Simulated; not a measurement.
**Ge₂H₄ (singlet): trial inputs and their diagnosis at distance Ge1–Ge2 = 4.160 Å**

2 inputs are run for Ge₂H₄ (singlet) as typed; the log has to tell whether the result can be used and what must change.

Program: an electronic-structure code, Gaussian basis. Level of theory: the settings change from run to run. These are calculated values, not measurements.

## (1) The system

The geometry derives from a PBE0/def2-TZVP stationary point (not a proven minimum). One bond is set to the value named and the two fragments are kept rigid. No spin-orbit coupling is included. The filled d shell of Ge counts as core when cores are frozen.

6 atoms, charge 0, spin multiplicity 1.

Atoms are counted from 1 here; the program's logs count them from 0.

Bond lengths: Ge1–H3 1.539 Å, Ge1–H4 1.539 Å, Ge2–H5 1.539 Å, Ge2–H6 1.539 Å. Angles: H3–Ge1–H4 109.5°, H5–Ge2–H6 109.5°.

As a file:

```
atom    x (Å)    y (Å)    z (Å)
 Ge1  -0.0891   0.0000   2.0781
 Ge2   0.0891   0.0000  -2.0781
  H3   0.4350  -1.2575   2.7949
  H4   0.4350   1.2575   2.7949
  H5  -0.4350  -1.2575  -2.7949
  H6  -0.4350   1.2575  -2.7949
```

## (2) Input 1

in.yaml reads:

```yaml
crystal:
  periodic: [false, false, false]
  atoms:
    - {symbol: Ge, position_ang: [-0.089071, 0.000000, 2.078092]}
    - {symbol: Ge, position_ang: [0.089071, 0.000000, -2.078092]}
    - {symbol: H, position_ang: [0.435048, -1.257455, 2.794865]}
    - {symbol: H, position_ang: [0.435048, 1.257455, 2.794865]}
    - {symbol: H, position_ang: [-0.435048, -1.257455, -2.794865]}
    - {symbol: H, position_ang: [-0.435048, 1.257455, -2.794865]}
basis:
  gaussian: {orbitals: STO-3G}
magnetization: {spin_polarized: false}
correlation: {method: mp2, frozen_orbitals: {Ge: 20}}
```

Started as:

```
> dft run in.yaml --threads 1 --pin off --events-out ev --progress --plain --max-ram 2393MiB
```

Output:

```text
Functional definition: HF
  name "HF"
  cite "Fock, Z. Phys. 61, 126 (1930) doi:10.1007/BF01340294"
  parent pbe
  exchange = exact_x
  correlation = 0
Error: "frozen_orbitals" has no count for H
```

Wall time 0.03 s (1 thread of Arm Neoverse V1, shared host).

Diagnosis: The run was refused. The frozen-orbital counts are incomplete or too large. Fix: leave frozen_orbitals out, or give each element a count that its core has.

## (3) Input 2

in.yaml reads:

```yaml
crystal:
  periodic: [false, false, false]
  atoms:
    - {symbol: Ge, position_ang: [-0.089071, 0.000000, 2.078092]}
    - {symbol: Ge, position_ang: [0.089071, 0.000000, -2.078092]}
    - {symbol: H, position_ang: [0.435048, -1.257455, 2.794865]}
    - {symbol: H, position_ang: [0.435048, 1.257455, 2.794865]}
    - {symbol: H, position_ang: [-0.435048, -1.257455, -2.794865]}
    - {symbol: H, position_ang: [-0.435048, 1.257455, -2.794865]}
basis:
  gaussian: {orbitals: cc-pVDZ}
correlation: {active_space: {window: {electrons: 2, orbitals: 2}, places: [1, 2]}}
accuracy: high
```

The command is unchanged.

Output:

```text
Error: invalid value for `correlation.active_space`: name one of window, places and ras
```

Wall time 0.03 s (1 thread of Arm Neoverse V1, shared host).

**Diagnosis.** The run was refused. The active space is defined twice. Cure: keep one definition.

## (4) Summary

```
input                level    ended                                                  cause    time
    1    MP2 on RHF/STO-3G  refused  the frozen-orbital counts are incomplete or too large  0.03 s
    2  CASSCF(2,2)/cc-pVDZ  refused                      the active space is defined twice  0.03 s
```

2 refused.
